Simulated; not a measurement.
# The series with 12 electrons, Mg to Bh⁹⁵⁺

An exercise on one series of results from a longer session: the logs are not shown, and one member is left open.

The numbers are computed with a radial shooting solver on a logarithmic mesh, Libxc functionals (scalar-relativistic Kohn-Sham, r2SCAN, spin-polarised, spherical densities, finite nucleus), except any that are marked as measured or tabulated.

## The system

```
electrons     : 12
ions          : Mg, Cl⁵⁺, Ti¹⁰⁺, Co¹⁵⁺, Ge²⁰⁺, Rb²⁵⁺, Mo³⁰⁺, Ag³⁵⁺, Te⁴⁰⁺, La⁴⁵⁺, Sm⁵⁰⁺, Ho⁵⁵⁺, Hf⁶⁰⁺, Ir⁶⁵⁺, Pb⁷⁰⁺, Fr⁷⁵⁺, U⁸⁰⁺, Bk⁸⁵⁺, No⁹⁰⁺, Bh⁹⁵⁺
configuration : NIST ground configuration of each
```

Set-up of the first run:

Settings of this run:

```text
Z 12
configuration [Ne] 3s2
relativity scalar-relativistic
functional r2scan,r2scan
spin polarised
nucleus finite rms 3.057 fm
c 137.035999084
```

Steps of the session up to this table: Mg, [Ne] 3s2.

One of the session's tables, all rows but one given; the rest of the session is left out.

From the orbitals of this run (lengths in bohr):

```
level     <r>  outermost maximum (interpolated)  90 % within  nodes
   1s  0.1306                            0.0851        0.233      0
   2s  0.6941                             0.546         1.10      1
   2p  0.6872                             0.480         1.17      0
   3s       ?                                 ?            ?      ?
```

Q: Estimate the row for 3s from the others.

The run gave: <r>: 3.177; outermost maximum (interpolated): 2.57; 90 % within: 4.89; nodes: 2. In the column «<r>» it is the highest.

Time and hardware: 20 timed runs behind this took 0.08 to 0.11 s of wall time each (median 0.09 s), on one thread (processor not recorded).
